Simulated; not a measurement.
# TiN+ (triplet): PBE, BLYP, r2SCAN, B97M-V, PBE0, B3LYP, wB97M-V, B2PLYP over vertical gaps between states, def2-QZVPP

Aim: run TiN+ (triplet) with these functionals over vertical gaps between states, and hold them against the top wave-function level at the same points.

Program: an electronic-structure code, Gaussian basis. Level of theory: def2-QZVPP, all electrons in the functionals, frozen cores in the correlation of double hybrids and RPA. These are calculated values, not measurements.

To be run: PBE, BLYP, r2SCAN, B97M-V, PBE0, B3LYP, wB97M-V, B2PLYP, at charge 1, triplet; charge 1, singlet; charge 1, quintet.

2 further runs of the same task are left out: 2 set aside as unsound or not needed.

### Step 1. The system

The geometry is a PBE0/def2-TZVP stationary point (not a proven minimum).

2 atoms, charge 1, spin multiplicity 3.

Atoms are counted from 1 here; the program's logs count them from 0.

Bond lengths: Ti1–N2 1.607 Å.

No dispersion term is added; B97M-V, wB97M-V hold VV10 nonlocal correlation. B3LYP takes the VWN-RPA correlation.

The geometry shown and the zero of energy belong to the point charge 1, triplet. The yardstick, UCCSD(T), and other wave-function levels (R restricted, U unrestricted, valence and pair active spaces) come from earlier runs.

### Step 2. PBE, charge 1, triplet

in.yaml

```yaml
crystal:
  periodic: [false, false, false]
  atoms:
    - {symbol: Ti, position_ang: [0.000000, 0.000000, 0.000000]}
    - {symbol: N, position_ang: [0.000000, 0.000000, 1.607000]}
basis:
  gaussian: {orbitals: "def2-QZVPP.json"}
total_charge: 1
magnetization: {spin_polarized: true, initial_magnetization: 2}
hamiltonian: {xc: {name: PBE}}
output: {orbitals: {seedname: orbitals}}
```

On the command line:

```console
> dft run in.yaml --threads 2 --pin off --events-out ev --progress --plain --max-ram 24576MiB --backend cuda --devices 0, --max-vram 18GiB
```

Log:

```text
Functional definition: PBE
  name "PBE"
  cite "Perdew, Burke & Ernzerhof, Phys. Rev. Lett. 77, 3865 (1996) doi:10.1103/PhysRevLett.77.3865"
  parent pbe
  parameter kappa = 0.804
  parameter beta = 0.06672455060314922
  exchange = pbe_x(kappa = kappa, mu = beta*pi^2/3)
  correlation = pbe_c(beta = beta)
639 factors; their error is unknown
mean field evaluation 1: about -24564.3157 eV, gradient 7.7e1 eV
mean field evaluation 2: about -24306.6194 eV, gradient 2.1e2 eV
mean field evaluation 4: about -24584.6663 eV, gradient 3.1e1 eV
mean field evaluation 8: about -24587.6937 eV, gradient 1.1e0 eV
mean field evaluation 16: about -24587.6949 eV, gradient 7.4e-5 eV
mean field evaluation 32: about -24587.6654 eV, gradient 1.7e0 eV
mean field evaluation 64: about -24587.6949 eV, gradient 5.4e-6 eV
mean field evaluation 96: about -24587.2699 eV, gradient 9.1e-2 eV
mean field evaluation 128: about -24585.0622 eV, gradient 1.6e1 eV
mean field -24587.69491858 eV, -903.5811221197 hartree, gradient 2.1e-5 eV, S^2 2.003412; 13 other end points of the search recorded, 0 dependent functions left out
reference -24587.69495518 eV, -903.5811234648 hartree; 15, 13 occupied and 135, 137 virtual orbitals, 639 factors
Total energy: -24587.69495518 eV, -903.5811234648 hartree
```

Run time: 44 s. Hardware: 1 × H100 (card shared with other runs) with 2 threads of AMD EPYC 7R13, shared host; peak host memory 0.79 GiB.

From the report: ⟨S²⟩ of the determinant 2.003 (pure triplet: 2.00).

### Step 3. PBE, charge 1, singlet

in.yaml, as its differences from that of step 2:

```diff
@@ -8,3 +8,3 @@
 total_charge: 1
-magnetization: {spin_polarized: true, initial_magnetization: 2}
+magnetization: {spin_polarized: true, initial_magnetization: 0}
 hamiltonian: {xc: {name: PBE}}
```

The command is unchanged.

Log:

```text
Functional definition: PBE
  name "PBE"
  cite "Perdew, Burke & Ernzerhof, Phys. Rev. Lett. 77, 3865 (1996) doi:10.1103/PhysRevLett.77.3865"
  parent pbe
  parameter kappa = 0.804
  parameter beta = 0.06672455060314922
  exchange = pbe_x(kappa = kappa, mu = beta*pi^2/3)
  correlation = pbe_c(beta = beta)
639 factors; their error is unknown
mean field evaluation 1: about -24538.6558 eV, gradient 1.1e2 eV
mean field evaluation 2: about -24183.8430 eV, gradient 2.5e2 eV
mean field evaluation 4: about -24543.1033 eV, gradient 9.7e1 eV
mean field evaluation 8: about -24566.1515 eV, gradient 7.7e1 eV
mean field evaluation 16: about -24589.2623 eV, gradient 5.7e-6 eV
mean field evaluation 32: about -24589.2565 eV, gradient 2.7e-1 eV
mean field -24589.26225093 eV, -903.6387205212 hartree, gradient 5.7e-6 eV, S^2 0.000000; 5 other end points of the search recorded, 0 dependent functions left out
reference -24589.26228564 eV, -903.6387217968 hartree; 14, 14 occupied and 136, 136 virtual orbitals, 639 factors
Total energy: -24589.26228564 eV, -903.6387217968 hartree
```

It took 10 s on 1 × H100 (card shared with other runs) with 2 threads of AMD EPYC 7R13, shared host; peak host memory 0.79 GiB.

From the report: ⟨S²⟩ of the determinant 0.000 (pure singlet: 0.00).

From charge 1, triplet: -1.567 eV.

### Step 4. PBE, charge 1, quintet

in.yaml, as its differences from that of step 3:

```diff
@@ -8,3 +8,3 @@
 total_charge: 1
-magnetization: {spin_polarized: true, initial_magnetization: 0}
+magnetization: {spin_polarized: true, initial_magnetization: 4}
 hamiltonian: {xc: {name: PBE}}
```

The command is unchanged.

Log, cut to the lines that bear on the results:

```text
Functional definition: PBE
  name "PBE"
  cite "Perdew, Burke & Ernzerhof, Phys. Rev. Lett. 77, 3865 (1996) doi:10.1103/PhysRevLett.77.3865"
  parent pbe
[...]
639 factors; their error is unknown
[...]
mean field -24584.51407816 eV, -903.4642283903 hartree, gradient 1.1e-5 eV, S^2 6.002995; 11 other end points of the search recorded, 0 dependent functions left out
reference -24584.51412230 eV, -903.4642300123 hartree; 16, 12 occupied and 134, 138 virtual orbitals, 639 factors
Total energy: -24584.51412230 eV, -903.4642300123 hartree
```

Run time: 13 s. Hardware: 1 × H100 (card shared with other runs) with 2 threads of AMD EPYC 7R13, shared host; peak host memory 0.8 GiB.

From the report: ⟨S²⟩ of the determinant 6.003 (pure quintet: 6.00).

From charge 1, triplet: +3.181 eV.

### Step 5. BLYP, charge 1, triplet

in.yaml, as its differences from that of step 4:

```diff
@@ -8,4 +8,3 @@
 total_charge: 1
-magnetization: {spin_polarized: true, initial_magnetization: 4}
-hamiltonian: {xc: {name: PBE}}
-output: {orbitals: {seedname: orbitals}}
+magnetization: {spin_polarized: true, initial_magnetization: 2}
+hamiltonian: {xc: {name: BLYP}}
```

The command is unchanged.

Log, cut to the lines that bear on the results:

```text
Functional definition: BLYP
  name "BLYP"
  cite "Becke, Phys. Rev. A 38, 3098 (1988) doi:10.1103/PhysRevA.38.3098"
  cite "Lee, Yang & Parr, Phys. Rev. B 37, 785 (1988) doi:10.1103/PhysRevB.37.785"
[...]
639 factors; their error is unknown
[...]
mean field -24596.11037472 eV, -903.8903844285 hartree, gradient 5.8e-6 eV, S^2 2.002899; 13 other end points of the search recorded, 0 dependent functions left out
reference -24596.11063522 eV, -903.8903940016 hartree; 15, 13 occupied and 135, 137 virtual orbitals, 639 factors
Total energy: -24596.11063522 eV, -903.8903940016 hartree
```

Wall time 21 s (1 × H100 (card shared with other runs) with 2 threads of AMD EPYC 7R13, shared host); peak host memory 0.79 GiB.

From the report: ⟨S²⟩ of the determinant 2.003 (pure triplet: 2.00).

### Step 6. BLYP, charge 1, singlet

in.yaml, as its differences from that of step 5:

```diff
@@ -8,3 +8,3 @@
 total_charge: 1
-magnetization: {spin_polarized: true, initial_magnetization: 2}
+magnetization: {spin_polarized: true, initial_magnetization: 0}
 hamiltonian: {xc: {name: BLYP}}
```

The command is unchanged.

Log:

```text
Functional definition: BLYP
  name "BLYP"
  cite "Becke, Phys. Rev. A 38, 3098 (1988) doi:10.1103/PhysRevA.38.3098"
  cite "Lee, Yang & Parr, Phys. Rev. B 37, 785 (1988) doi:10.1103/PhysRevB.37.785"
  parameter beta = 0.0042
  parameter a = 0.04918
  parameter b = 0.132
  parameter c = 0.2533
  parameter d = 0.349
  exchange = b88_x(beta = beta)
  correlation = lyp_c(a = a, b = b, c = c, d = d)
639 factors; their error is unknown
mean field evaluation 1: about -24544.1282 eV, gradient 1.2e2 eV
mean field evaluation 2: about -24190.9803 eV, gradient 2.5e2 eV
mean field evaluation 4: about -24546.7262 eV, gradient 1.0e2 eV
mean field evaluation 8: about -24567.1594 eV, gradient 8.7e1 eV
mean field evaluation 16: about -24597.6190 eV, gradient 1.7e-5 eV
mean field evaluation 32: about -24597.5053 eV, gradient 5.5e0 eV
mean field -24597.61901996 eV, -903.9458261186 hartree, gradient 2.1e-5 eV, S^2 0.000000; 5 other end points of the search recorded, 0 dependent functions left out
reference -24597.61928246 eV, -903.9458357652 hartree; 14, 14 occupied and 136, 136 virtual orbitals, 639 factors
Total energy: -24597.61928246 eV, -903.9458357652 hartree
```

It took 7 s on 1 × H100 (card shared with other runs) with 2 threads of AMD EPYC 7R13, shared host; peak host memory 0.79 GiB.

From the report: ⟨S²⟩ of the determinant 0.000 (pure singlet: 0.00).

From charge 1, triplet: -1.509 eV.

### Step 7. BLYP, charge 1, quintet

in.yaml, as its differences from that of step 6:

```diff
@@ -8,3 +8,3 @@
 total_charge: 1
-magnetization: {spin_polarized: true, initial_magnetization: 0}
+magnetization: {spin_polarized: true, initial_magnetization: 4}
 hamiltonian: {xc: {name: BLYP}}
```

The command is unchanged.

Log, cut to the lines that bear on the results:

```text
Functional definition: BLYP
  name "BLYP"
  cite "Becke, Phys. Rev. A 38, 3098 (1988) doi:10.1103/PhysRevA.38.3098"
  cite "Lee, Yang & Parr, Phys. Rev. B 37, 785 (1988) doi:10.1103/PhysRevB.37.785"
[...]
639 factors; their error is unknown
[...]
mean field -24592.88070009 eV, -903.7716960752 hartree, gradient 1.8e-6 eV, S^2 6.003004; 11 other end points of the search recorded, 0 dependent functions left out
reference -24592.88095768 eV, -903.7717055414 hartree; 16, 12 occupied and 134, 138 virtual orbitals, 639 factors
Total energy: -24592.88095768 eV, -903.7717055414 hartree
```

It took 25 s on 1 × H100 (card shared with other runs) with 2 threads of AMD EPYC 7R13, shared host; peak host memory 0.8 GiB.

From the report: ⟨S²⟩ of the determinant 6.003 (pure quintet: 6.00).

From charge 1, triplet: +3.230 eV.

### Step 8. r2SCAN, charge 1, triplet

in.yaml, as its differences from that of step 7:

```diff
@@ -8,3 +8,3 @@
 total_charge: 1
-magnetization: {spin_polarized: true, initial_magnetization: 4}
-hamiltonian: {xc: {name: BLYP}}
+magnetization: {spin_polarized: true, initial_magnetization: 2}
+hamiltonian: {xc: {name: r2SCAN}}
```

The command is unchanged.

Log, cut to the lines that bear on the results:

```text
Functional definition: r2SCAN
  name "r2SCAN"
  cite "Furness, Kaplan, Ning, Perdew & Sun, J. Phys. Chem. Lett. 11, 8208 (2020) doi:10.1021/acs.jpclett.0c02405"
  cite "Furness, Kaplan, Ning, Perdew & Sun, J. Phys. Chem. Lett. 11, 9248 (2020) doi:10.1021/acs.jpclett.0c03077"
  parent r2scan
[...]
639 factors; their error is unknown
[...]
mean field -24593.72869687 eV, -903.8028593820 hartree, gradient 1.2e-5 eV, S^2 2.008182; 3 other end points of the search recorded, 0 dependent functions left out
reference -24593.72870860 eV, -903.8028598131 hartree; 15, 13 occupied and 135, 137 virtual orbitals, 639 factors
Total energy: -24593.72870860 eV, -903.8028598131 hartree
```

Wall time 17 s (1 × H100 (card shared with other runs) with 2 threads of AMD EPYC 7R13, shared host); peak host memory 0.82 GiB.

From the report: ⟨S²⟩ of the determinant 2.008 (pure triplet: 2.00).

### Step 9. r2SCAN, charge 1, singlet

in.yaml, as its differences from that of step 8:

```diff
@@ -8,3 +8,3 @@
 total_charge: 1
-magnetization: {spin_polarized: true, initial_magnetization: 2}
+magnetization: {spin_polarized: true, initial_magnetization: 0}
 hamiltonian: {xc: {name: r2SCAN}}
```

The command is unchanged.

Log:

```text
Functional definition: r2SCAN
  name "r2SCAN"
  cite "Furness, Kaplan, Ning, Perdew & Sun, J. Phys. Chem. Lett. 11, 8208 (2020) doi:10.1021/acs.jpclett.0c02405"
  cite "Furness, Kaplan, Ning, Perdew & Sun, J. Phys. Chem. Lett. 11, 9248 (2020) doi:10.1021/acs.jpclett.0c03077"
  parent r2scan
  parameter k0 = 0.174
  parameter k1 = 0.065
  parameter a1 = 4.9479
  exchange = r2scan_x(k0 = k0, k1 = k1, a1 = a1)
  correlation = r2scan_c
639 factors; their error is unknown
mean field evaluation 1: about -24549.2024 eV, gradient 1.1e2 eV
mean field evaluation 2: about -24191.3640 eV, gradient 2.5e2 eV
mean field evaluation 4: about -24564.9200 eV, gradient 7.8e1 eV
mean field evaluation 8: about -24594.2231 eV, gradient 1.4e1 eV
mean field evaluation 16: about -24594.8643 eV, gradient 7.1e-4 eV
mean field evaluation 32: about -24593.4924 eV, gradient 7.4e0 eV
mean field -24594.86432218 eV, -903.8445928422 hartree, gradient 5.9e-6 eV, S^2 0.000000; 3 other end points of the search recorded, 0 dependent functions left out
reference -24594.86433439 eV, -903.8445932910 hartree; 14, 14 occupied and 136, 136 virtual orbitals, 639 factors
Total energy: -24594.86433439 eV, -903.8445932910 hartree
```

Run time: 13 s. Hardware: 1 × H100 (card shared with other runs) with 2 threads of AMD EPYC 7R13, shared host; peak host memory 0.81 GiB.

From the report: ⟨S²⟩ of the determinant 0.000 (pure singlet: 0.00).

From charge 1, triplet: -1.136 eV.

### Step 10. r2SCAN, charge 1, quintet

in.yaml, as its differences from that of step 9:

```diff
@@ -8,3 +8,3 @@
 total_charge: 1
-magnetization: {spin_polarized: true, initial_magnetization: 0}
+magnetization: {spin_polarized: true, initial_magnetization: 4}
 hamiltonian: {xc: {name: r2SCAN}}
```

Launched as before.

Log, cut to the lines that bear on the results:

```text
Functional definition: r2SCAN
  name "r2SCAN"
  cite "Furness, Kaplan, Ning, Perdew & Sun, J. Phys. Chem. Lett. 11, 8208 (2020) doi:10.1021/acs.jpclett.0c02405"
  cite "Furness, Kaplan, Ning, Perdew & Sun, J. Phys. Chem. Lett. 11, 9248 (2020) doi:10.1021/acs.jpclett.0c03077"
  parent r2scan
[...]
639 factors; their error is unknown
[...]
mean field -24590.78510039 eV, -903.6946842065 hartree, gradient 7.4e-6 eV, S^2 6.005906; 14 other end points of the search recorded, 0 dependent functions left out
reference -24590.78511693 eV, -903.6946848142 hartree; 16, 12 occupied and 134, 138 virtual orbitals, 639 factors
Total energy: -24590.78511693 eV, -903.6946848142 hartree
```

Run time: 18 s. Hardware: 1 × H100 (card shared with other runs) with 2 threads of AMD EPYC 7R13, shared host; peak host memory 0.81 GiB.

From the report: ⟨S²⟩ of the determinant 6.006 (pure quintet: 6.00).

From charge 1, triplet: +2.944 eV.

### Step 11. B97M-V, charge 1, triplet

in.yaml, as its differences from that of step 10:

```diff
@@ -8,3 +8,3 @@
 total_charge: 1
-magnetization: {spin_polarized: true, initial_magnetization: 4}
-hamiltonian: {xc: {name: r2SCAN}}
+magnetization: {spin_polarized: true, initial_magnetization: 2}
+hamiltonian: {xc: {name: B97M-V}}
```

Same command.

Log, cut to the lines that bear on the results:

```text
Functional definition: B97M-V
  name "B97M-V"
  cite "Mardirossian & Head-Gordon, J. Chem. Phys. 142, 074111 (2015) doi:10.1063/1.4907719"
  cite "Becke, J. Chem. Phys. 107, 8554 (1997) doi:10.1063/1.475007"
  cite "Vydrov & Van Voorhis, J. Chem. Phys. 133, 244103 (2010) doi:10.1063/1.3521275"
  # Of w^i u^j: cxij and so on, Table III.
[...]
  gx(w, u) = cx00 + cx01*u + cx02*u^2 + (cx10 + cx11*u)*w
  gss(w, u) = css00 + css02*u^2 + css10*w + (css32*w^3 + css42*w^4)*u^2
  gos(w, u) = cos00 + cos01*u + cos03*u^3 + cos10*w + cos32*w^3*u^2
[...]
      + integral(e_c_pw_mod_opposite_spin*gos(b97_w_opposite, b97_u_opposite)) + vv10(b, c)
639 factors; their error is unknown
[...]
mean field -24589.10470810 eV, -903.6329309287 hartree, gradient 1.7e-5 eV, S^2 2.006022; 5 other end points of the search recorded, 0 dependent functions left out
reference -24589.10475658 eV, -903.6329327105 hartree; 15, 13 occupied and 135, 137 virtual orbitals, 639 factors
Total energy: -24589.10475658 eV, -903.6329327105 hartree
```

It took 39 s on 1 × H100 (card shared with other runs) with 2 threads of AMD EPYC 7R13, shared host; peak host memory 0.9 GiB.

From the report: ⟨S²⟩ of the determinant 2.006 (pure triplet: 2.00).

### Step 12. B97M-V, charge 1, singlet

in.yaml, as its differences from that of step 11:

```diff
@@ -8,3 +8,3 @@
 total_charge: 1
-magnetization: {spin_polarized: true, initial_magnetization: 2}
+magnetization: {spin_polarized: true, initial_magnetization: 0}
 hamiltonian: {xc: {name: B97M-V}}
```

Launched as before.

Log, cut to the lines that bear on the results:

```text
Functional definition: B97M-V
  name "B97M-V"
  cite "Mardirossian & Head-Gordon, J. Chem. Phys. 142, 074111 (2015) doi:10.1063/1.4907719"
  cite "Becke, J. Chem. Phys. 107, 8554 (1997) doi:10.1063/1.475007"
  cite "Vydrov & Van Voorhis, J. Chem. Phys. 133, 244103 (2010) doi:10.1063/1.3521275"
  # Of w^i u^j: cxij and so on, Table III.
[...]
  gx(w, u) = cx00 + cx01*u + cx02*u^2 + (cx10 + cx11*u)*w
  gss(w, u) = css00 + css02*u^2 + css10*w + (css32*w^3 + css42*w^4)*u^2
  gos(w, u) = cos00 + cos01*u + cos03*u^3 + cos10*w + cos32*w^3*u^2
[...]
      + integral(e_c_pw_mod_opposite_spin*gos(b97_w_opposite, b97_u_opposite)) + vv10(b, c)
639 factors; their error is unknown
[...]
mean field -24590.14185271 eV, -903.6710452904 hartree, gradient 9.8e-6 eV, S^2 0.000000; 2 other end points of the search recorded, 0 dependent functions left out
reference -24590.14190222 eV, -903.6710471098 hartree; 14, 14 occupied and 136, 136 virtual orbitals, 639 factors
Total energy: -24590.14190222 eV, -903.6710471098 hartree
```

Run time: 22 s. Hardware: 1 × H100 (card shared with other runs) with 2 threads of AMD EPYC 7R13, shared host; peak host memory 0.88 GiB.

From the report: ⟨S²⟩ of the determinant 0.000 (pure singlet: 0.00).

From charge 1, triplet: -1.037 eV.

### Step 13. B97M-V, charge 1, quintet

in.yaml, as its differences from that of step 12:

```diff
@@ -8,3 +8,3 @@
 total_charge: 1
-magnetization: {spin_polarized: true, initial_magnetization: 0}
+magnetization: {spin_polarized: true, initial_magnetization: 4}
 hamiltonian: {xc: {name: B97M-V}}
```

Launched as before.

Log, cut to the lines that bear on the results:

```text
Functional definition: B97M-V
  name "B97M-V"
  cite "Mardirossian & Head-Gordon, J. Chem. Phys. 142, 074111 (2015) doi:10.1063/1.4907719"
  cite "Becke, J. Chem. Phys. 107, 8554 (1997) doi:10.1063/1.475007"
  cite "Vydrov & Van Voorhis, J. Chem. Phys. 133, 244103 (2010) doi:10.1063/1.3521275"
  # Of w^i u^j: cxij and so on, Table III.
[...]
  gx(w, u) = cx00 + cx01*u + cx02*u^2 + (cx10 + cx11*u)*w
  gss(w, u) = css00 + css02*u^2 + css10*w + (css32*w^3 + css42*w^4)*u^2
  gos(w, u) = cos00 + cos01*u + cos03*u^3 + cos10*w + cos32*w^3*u^2
[...]
      + integral(e_c_pw_mod_opposite_spin*gos(b97_w_opposite, b97_u_opposite)) + vv10(b, c)
639 factors; their error is unknown
[...]
mean field -24586.14668585 eV, -903.5242256163 hartree, gradient 4.5e-6 eV, S^2 6.005531; 13 other end points of the search recorded, 0 dependent functions left out
reference -24586.14674398 eV, -903.5242277525 hartree; 16, 12 occupied and 134, 138 virtual orbitals, 639 factors
Total energy: -24586.14674398 eV, -903.5242277525 hartree
```

It took 32 s on 1 × H100 (card shared with other runs) with 2 threads of AMD EPYC 7R13, shared host; peak host memory 0.9 GiB.

From the report: ⟨S²⟩ of the determinant 6.006 (pure quintet: 6.00).

From charge 1, triplet: +2.958 eV.

### Step 14. PBE0, charge 1, triplet

in.yaml, as its differences from that of step 13:

```diff
@@ -8,3 +8,4 @@
 total_charge: 1
-magnetization: {spin_polarized: true, initial_magnetization: 4}
-hamiltonian: {xc: {name: B97M-V}}
+magnetization: {spin_polarized: true, initial_magnetization: 2}
+hamiltonian: {xc: {name: PBE0}}
+output: {orbitals: {seedname: orbitals}}
```

The command is unchanged.

Log:

```text
Functional definition: PBE0
  name "PBE0"
  cite "Adamo & Barone, J. Chem. Phys. 110, 6158 (1999) doi:10.1063/1.478522"
  cite "Perdew, Burke & Ernzerhof, Phys. Rev. Lett. 77, 3865 (1996) doi:10.1103/PhysRevLett.77.3865"
  parent pbe
  parameter a = 0.25
  parameter kappa = 0.804
  parameter beta = 0.06672455060314922
  exchange = (1 - a)*pbe_x(kappa = kappa, mu = beta*pi^2/3) + a*exact_x
  correlation = pbe_c(beta = beta)
718 factors; their error is unknown
mean field evaluation 1: about -24568.3021 eV, gradient 7.0e1 eV
mean field evaluation 2: about -24378.3092 eV, gradient 2.0e2 eV
mean field evaluation 4: about -24587.4728 eV, gradient 1.2e1 eV
mean field evaluation 8: about -24587.9330 eV, gradient 1.5e-1 eV
mean field evaluation 16: about -24587.9748 eV, gradient 7.1e-5 eV
mean field evaluation 32: about -24587.0828 eV, gradient 8.4e0 eV
mean field -24587.97483174 eV, -903.5914087383 hartree, gradient 1.9e-5 eV, S^2 2.006204; 2 other end points of the search recorded, 0 dependent functions left out
reference -24587.97485678 eV, -903.5914096588 hartree; 15, 13 occupied and 135, 137 virtual orbitals, 718 factors
Total energy: -24587.97485678 eV, -903.5914096588 hartree
```

Run time: 18 s. Hardware: 1 × H100 (card shared with other runs) with 2 threads of AMD EPYC 7R13, shared host; peak host memory 0.81 GiB.

From the report: ⟨S²⟩ of the determinant 2.006 (pure triplet: 2.00).

### Step 15. PBE0, charge 1, singlet

in.yaml, as its differences from that of step 14:

```diff
@@ -8,3 +8,3 @@
 total_charge: 1
-magnetization: {spin_polarized: true, initial_magnetization: 2}
+magnetization: {spin_polarized: true, initial_magnetization: 0}
 hamiltonian: {xc: {name: PBE0}}
```

Same command.

Log:

```text
Functional definition: PBE0
  name "PBE0"
  cite "Adamo & Barone, J. Chem. Phys. 110, 6158 (1999) doi:10.1063/1.478522"
  cite "Perdew, Burke & Ernzerhof, Phys. Rev. Lett. 77, 3865 (1996) doi:10.1103/PhysRevLett.77.3865"
  parent pbe
  parameter a = 0.25
  parameter kappa = 0.804
  parameter beta = 0.06672455060314922
  exchange = (1 - a)*pbe_x(kappa = kappa, mu = beta*pi^2/3) + a*exact_x
  correlation = pbe_c(beta = beta)
718 factors; their error is unknown
mean field evaluation 1: about -24543.5409 eV, gradient 1.1e2 eV
mean field evaluation 2: about -24218.0236 eV, gradient 2.5e2 eV
mean field evaluation 4: about -24570.2965 eV, gradient 6.7e1 eV
mean field evaluation 8: about -24581.3885 eV, gradient 4.5e1 eV
mean field evaluation 16: about -24589.0618 eV, gradient 1.9e-4 eV
mean field -24589.06181512 eV, -903.6313546410 hartree, gradient 1.1e-5 eV, S^2 0.000000; 2 other end points of the search recorded, 0 dependent functions left out
reference -24589.06184043 eV, -903.6313555711 hartree; 14, 14 occupied and 136, 136 virtual orbitals, 718 factors
Total energy: -24589.06184043 eV, -903.6313555711 hartree
```

Run time: 14 s. Hardware: 1 × H100 (card shared with other runs) with 2 threads of AMD EPYC 7R13, shared host; peak host memory 0.79 GiB.

From the report: ⟨S²⟩ of the determinant 0.000 (pure singlet: 0.00).

From charge 1, triplet: -1.087 eV.

[end of part 1 of 2]
